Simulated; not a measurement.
# AlGaN2: energy landscapes, part 2 of 2

Aim: for AlGaN2, get the zone-centre phonons and freeze in mode 4 at growing amplitude.

DFT r2SCAN, scalar-relativistic, plane waves, PAW. Earlier steps stand in the parts before.

## Step 8: Point x = 0.075 Å

Contents of input.yaml:

```yaml
crystal:
  lattice:
    - [3.13852642, 0.0, 0.0]
    - [0.0, 3.13852642, 0.0]
    - [0.0, 0.0, 4.4223567276]
  atoms:
    - { symbol: Al, position: [0.516897423, 0.516897423, 0.5] }
    - { symbol: Ga, position: [-0.0092084224, -0.0092084224, 0.0] }
    - { symbol: "N", position: [0.4989352992, 0.0143523686, 0.7390831705] }
    - { symbol: "N", position: [0.0143523686, 0.4989352992, 0.2609168295] }
basis:
  ecutwfc: 500
kpoints:
  mp_grid: { grid: [8, 8, 6] }
hamiltonian:
  xc: r2scan
scf:
  occupations: { method: gaussian, width: 0.05 }
output:
  forces: true
  stress: true
  eigenvalues: true
```

Command:

```bash
> dft run input.yaml --threads 2 --pin off --max-ram 5120MiB --backend cpu --events-out ev --progress --plain --runs-dir out
```

Standard output (excerpt; [...] marks lines left out):

```text
[...]
SCF converged after 8 iterations
Free energy (F): -5104.766454 eV
[...]
E sigma→0 (E₀):  -5104.766454 eV
Fermi energy:    9.848950 eV
[...]
--- Forces (eV/Å), atoms counted from 1 ---
  atom   1  Al    -0.36499530    -0.36499530     0.00000000
  atom   2  Ga     0.51134059     0.51134059     0.00000000
  atom   3  N      0.01496067    -0.16130630    -0.00499059
  atom   4  N     -0.16130630     0.01496067     0.00499059
[...]
--- Stress (GPa, compression-positive) ---
       -0.167934      -0.098637       0.716008
       -0.098637      -0.167934      -0.716008
        0.716024      -0.716024       0.264952
  P = ⅓ Tr σ = -0.0236 GPa (-0.236 kbar)
--- Band table (eV; the first three rows and the last of 114) ---
  k-point 0: bands = ["-8.1288", "-6.5618", "-5.2251", "-5.2230", "-5.1596", "-5.0071", "-4.1090", "2.5651", "5.7848", "5.7922", "7.9635", "8.1700", "8.1746", "11.5233", "12.2388", "16.5429", "20.2569"]
[...]
```

Wall time 9 s (2 threads of Intel Xeon Platinum 8259CL at 2.50GHz (Skylake/Cascade Lake), shared host); peak memory 0.57 GiB.

## Step 9: Point x = 0.263 Å

Contents of input.yaml:

```yaml
crystal:
  lattice:
    - [3.13852642, 0.0, 0.0]
    - [0.0, 3.13852642, 0.0]
    - [0.0, 0.0, 4.4223567276]
  atoms:
    - { symbol: Al, position: [0.5591409806, 0.5591409806, 0.5] }
    - { symbol: Ga, position: [-0.0322294783, -0.0322294783, 0.0] }
    - { symbol: "N", position: [0.4962735473, 0.0502332903, 0.7390831705] }
    - { symbol: "N", position: [0.0502332903, 0.4962735473, 0.2609168295] }
basis:
  ecutwfc: 500
kpoints:
  mp_grid: { grid: [8, 8, 6] }
hamiltonian:
  xc: r2scan
scf:
  occupations: { method: gaussian, width: 0.05 }
output:
  forces: true
  stress: true
  eigenvalues: true
```

Command:

```bash
> dft run input.yaml --threads 2 --pin off --max-ram 5120MiB --backend cpu --events-out ev --progress --plain --runs-dir out
```

Standard output (excerpt; [...] marks lines left out):

```text
[...]
SCF converged after 8 iterations
Free energy (F): -5104.307867 eV
[...]
E sigma→0 (E₀):  -5104.307867 eV
Fermi energy:    9.767731 eV
[...]
--- Forces (eV/Å), atoms counted from 1 ---
  atom   1  Al    -1.25039133    -1.25039133     0.00000000
  atom   2  Ga     1.66925166     1.66925166     0.00000000
  atom   3  N      0.14321463    -0.56208232    -0.05656365
  atom   4  N     -0.56208232     0.14321463     0.05656365
[...]
--- Stress (GPa, compression-positive) ---
       -2.043482      -1.059864       2.170202
       -1.059864      -2.043482      -2.170202
        2.170229      -2.170229       3.127653
  P = ⅓ Tr σ = -0.3198 GPa (-3.198 kbar)
--- Band table (eV; the first three rows and the last of 114) ---
  k-point 0: bands = ["-8.1422", "-6.5174", "-5.3158", "-5.3010", "-5.2491", "-5.1175", "-4.2065", "2.5940", "5.8608", "5.9532", "8.0229", "8.1500", "8.1998", "11.3356", "12.0069", "16.3580", "20.0239"]
[...]
```

Run time: 10 s. Hardware: 2 threads of Intel Xeon Platinum 8259CL at 2.50GHz (Skylake/Cascade Lake), shared host; peak memory 0.56 GiB.

## Step 10: At x = 0.188 Å

Contents of input.yaml:

```yaml
crystal:
  lattice:
    - [3.13852642, 0.0, 0.0]
    - [0.0, 3.13852642, 0.0]
    - [0.0, 0.0, 4.4223567276]
  atoms:
    - { symbol: Al, position: [0.5422435576, 0.5422435576, 0.5] }
    - { symbol: Ga, position: [-0.0230210559, -0.0230210559, 0.0] }
    - { symbol: "N", position: [0.4973382481, 0.0358809216, 0.7390831705] }
    - { symbol: "N", position: [0.0358809216, 0.4973382481, 0.2609168295] }
basis:
  ecutwfc: 500
kpoints:
  mp_grid: { grid: [8, 8, 6] }
hamiltonian:
  xc: r2scan
scf:
  occupations: { method: gaussian, width: 0.05 }
output:
  forces: true
  stress: true
  eigenvalues: true
```

Command:

```bash
> dft run input.yaml --threads 2 --pin off --max-ram 5120MiB --backend cpu --events-out ev --progress --plain --runs-dir out
```

Standard output (excerpt; [...] marks lines left out):

```text
Warning: RAYON_NUM_THREADS=2 ignored (pool sized by the plan → 2); use --threads N
[...]
[... 5 set-up lines as earlier in the session ...]
[...]
Crystal: 4 atoms, lattice volume = 43.562 Å³
Basis set: ecut = 500 eV, 1093 PW (Γ), exchange–correlation on 96×96×144 points (64 copies of the dense FFT grid, shifted against one another)
Bands: 17, of which v1, the nominal top of the filled ones, is band 13 counted from 1 (12 counted from 0)
[... 2 set-up lines as earlier in the session ...]
k-points: 114 of 384 (time reversal used)
[...]
SCF iter   8: F=-5104.550555 eV  HF=-5104.550555 eV  |F-HF|=3.61e-8  |Δ(HF+E_count)|=   1.02e-7  Δρ=1.16e-5  dr2=6.24e-8  dr2_τ=1.23e-9  ethr=3.85e-10  ⟨swp⟩=3.0  Hψ=7278  notcnv=0
[...]
SCF converged after 8 iterations
Free energy (F): -5104.550555 eV
[...]
E sigma→0 (E₀):  -5104.550555 eV
Fermi energy:    9.810631 eV
[...]
--- Forces (eV/Å), atoms counted from 1 ---
  atom   1  Al    -0.90353204    -0.90353204     0.00000000
  atom   2  Ga     1.23693922     1.23693922     0.00000000
  atom   3  N      0.06867711    -0.40208676    -0.03123090
  atom   4  N     -0.40208676     0.06867711     0.03123090
[...]
--- Stress (GPa, compression-positive) ---
       -1.052542      -0.579726       1.676073
       -0.579726      -1.052542      -1.676073
        1.676102      -1.676102       1.600243
  P = ⅓ Tr σ = -0.1683 GPa (-1.683 kbar)
--- Band table (eV; the first three rows and the last of 114) ---
  k-point 0: bands = ["-8.1354", "-6.5413", "-5.2674", "-5.2564", "-5.2052", "-5.0597", "-4.1551", "2.5787", "5.8212", "5.8679", "7.9911", "8.1607", "8.1879", "11.4333", "12.1281", "16.4526", "20.1426"]
[...]
```

It took 9.7 s on 2 threads of Intel Xeon Platinum 8259CL at 2.50GHz (Skylake/Cascade Lake), shared host; peak memory 0.57 GiB.

## Step 11: At x = 0.113 Å

Contents of input.yaml:

```yaml
crystal:
  lattice:
    - [3.13852642, 0.0, 0.0]
    - [0.0, 3.13852642, 0.0]
    - [0.0, 0.0, 4.4223567276]
  atoms:
    - { symbol: Al, position: [0.5253461345, 0.5253461345, 0.5] }
    - { symbol: Ga, position: [-0.0138126336, -0.0138126336, 0.0] }
    - { symbol: "N", position: [0.4984029488, 0.021528553, 0.7390831705] }
    - { symbol: "N", position: [0.021528553, 0.4984029488, 0.2609168295] }
basis:
  ecutwfc: 500
kpoints:
  mp_grid: { grid: [8, 8, 6] }
hamiltonian:
  xc: r2scan
scf:
  occupations: { method: gaussian, width: 0.05 }
output:
  forces: true
  stress: true
  eigenvalues: true
```

Command:

```bash
> dft run input.yaml --threads 2 --pin off --max-ram 5120MiB --backend cpu --events-out ev --progress --plain --runs-dir out
```

Standard output (excerpt; [...] marks lines left out):

```text
Warning: RAYON_NUM_THREADS=2 ignored (pool sized by the plan → 2); use --threads N
[...]
[... 5 set-up lines as earlier in the session ...]
[...]
Crystal: 4 atoms, lattice volume = 43.562 Å³
Basis set: ecut = 500 eV, 1093 PW (Γ), exchange–correlation on 96×96×144 points (64 copies of the dense FFT grid, shifted against one another)
Bands: 17, of which v1, the nominal top of the filled ones, is band 13 counted from 1 (12 counted from 0)
[... 2 set-up lines as earlier in the session ...]
k-points: 114 of 384 (time reversal used)
[...]
SCF iter   8: F=-5104.714739 eV  HF=-5104.714739 eV  |F-HF|=3.63e-8  |Δ(HF+E_count)|=   1.03e-7  Δρ=1.17e-5  dr2=6.32e-8  dr2_τ=1.23e-9  ethr=3.85e-10  ⟨swp⟩=3.0  Hψ=7278  notcnv=0
[...]
SCF converged after 8 iterations
Free energy (F): -5104.714739 eV
[...]
E sigma→0 (E₀):  -5104.714739 eV
Fermi energy:    9.839760 eV
[...]
--- Forces (eV/Å), atoms counted from 1 ---
  atom   1  Al    -0.54622048    -0.54622048     0.00000000
  atom   2  Ga     0.76096845     0.76096845     0.00000000
  atom   3  N      0.02700769    -0.24175788    -0.01162068
  atom   4  N     -0.24175788     0.02700769     0.01162068
[...]
--- Stress (GPa, compression-positive) ---
       -0.380054      -0.218700       1.057558
       -0.218700      -0.380054      -1.057558
        1.057582      -1.057582       0.582933
  P = ⅓ Tr σ = -0.0591 GPa (-0.591 kbar)
--- Band table (eV; the first three rows and the last of 114) ---
  k-point 0: bands = ["-8.1304", "-6.5569", "-5.2352", "-5.2306", "-5.1709", "-5.0198", "-4.1201", "2.5683", "5.7936", "5.8103", "7.9701", "8.1678", "8.1780", "11.5015", "12.2120", "16.5207", "20.2284"]
[...]
```

It took 9.8 s on 2 threads of Intel Xeon Platinum 8259CL at 2.50GHz (Skylake/Cascade Lake), shared host; peak memory 0.56 GiB.

## Step 12: Point x = 0.037 Å

Contents of input.yaml:

```yaml
crystal:
  lattice:
    - [3.13852642, 0.0, 0.0]
    - [0.0, 3.13852642, 0.0]
    - [0.0, 0.0, 4.4223567276]
  atoms:
    - { symbol: Al, position: [0.5084487115, 0.5084487115, 0.5] }
    - { symbol: Ga, position: [-0.0046042112, -0.0046042112, 0.0] }
    - { symbol: "N", position: [0.4994676496, 0.0071761843, 0.7390831705] }
    - { symbol: "N", position: [0.0071761843, 0.4994676496, 0.2609168295] }
basis:
  ecutwfc: 500
kpoints:
  mp_grid: { grid: [8, 8, 6] }
hamiltonian:
  xc: r2scan
scf:
  occupations: { method: gaussian, width: 0.05 }
output:
  forces: true
  stress: true
  eigenvalues: true
```

Command:

```bash
> dft run input.yaml --threads 2 --pin off --max-ram 5120MiB --backend cpu --events-out ev --progress --plain --runs-dir out
```

Standard output (excerpt; [...] marks lines left out):

```text
[...]
SCF converged after 8 iterations
Free energy (F): -5104.797578 eV
[...]
E sigma→0 (E₀):  -5104.797578 eV
Fermi energy:    9.854553 eV
[...]
--- Forces (eV/Å), atoms counted from 1 ---
  atom   1  Al    -0.18275133    -0.18275133     0.00000000
  atom   2  Ga     0.25689155     0.25689155     0.00000000
  atom   3  N      0.00655758    -0.08070051    -0.00089909
  atom   4  N     -0.08070051     0.00655758     0.00089909
[...]
--- Stress (GPa, compression-positive) ---
       -0.040175      -0.024879       0.361312
       -0.024879      -0.040175      -0.361312
        0.361320      -0.361320       0.074117
  P = ⅓ Tr σ = -0.0021 GPa (-0.021 kbar)
--- Band table (eV; the first three rows and the last of 114) ---
  k-point 0: bands = ["-8.1278", "-6.5646", "-5.2191", "-5.2185", "-5.1527", "-4.9994", "-4.1024", "2.5631", "5.7795", "5.7814", "7.9597", "8.1713", "8.1725", "11.5365", "12.2549", "16.5564", "20.2745"]
[...]
```

Wall time 9.1 s (2 threads of Intel Xeon Platinum 8259CL at 2.50GHz (Skylake/Cascade Lake), shared host); peak memory 0.57 GiB.

## Step 13: The scan collected

Collected from the runs (energy zero: the undisturbed cell):

| x (Å) | ΔE (meV/cell) | force along the mode (eV/Å) | pressure (GPa) | gap on the mesh (eV) |
| --- | --- | --- | --- | --- |
| -0.300 | 649.7 | 4.233 | -0.4 | 3.07 |
| -0.150 | 165.3 | 2.191 | -0.1 | 3.29 |
| 0.000 | 0.0 | 0.000 | 0.0 | 3.37 |
| 0.037 | 10.4 | -0.554 | 0.0 | 3.36 |
| 0.075 | 41.5 | -1.105 | 0.0 | 3.35 |
| 0.113 | 93.2 | -1.652 | -0.1 | 3.32 |
| 0.188 | 257.4 | -2.720 | -0.2 | 3.25 |
| 0.225 | 369.2 | -3.238 | -0.2 | 3.19 |
| 0.263 | 500.1 | -3.743 | -0.3 | 3.14 |

Not run, since symmetry makes them alike: 0.300 repeats -0.300, -0.225 repeats 0.225, 0.150 repeats -0.150, -0.075 repeats 0.075. Energy, pressure and gap are the same there.

## Step 14: Results

What follows sums up all 2 parts.

| quantity | value |
| --- | --- |
| modes | 12 from 0 to 709 cm⁻¹ |
| harmonic wavenumber of the mode (frozen normal mode) | 264 cm⁻¹ |
| the same from the force at an amplitude of 0.037 Å (frozen normal mode) | 264 cm⁻¹ |

**Reading.** Normal modes: no mode of this cell is imaginary beyond 10 cm⁻¹; other wave vectors were not probed. Frozen normal mode: the force at the smallest amplitude gives 264 cm⁻¹ against 264 cm⁻¹ from the phonon run, so the curve is close to a parabola there. The undisturbed cell stays the lowest of the sampled points. The gap on the mesh stays between 3.07 and 3.37 eV.
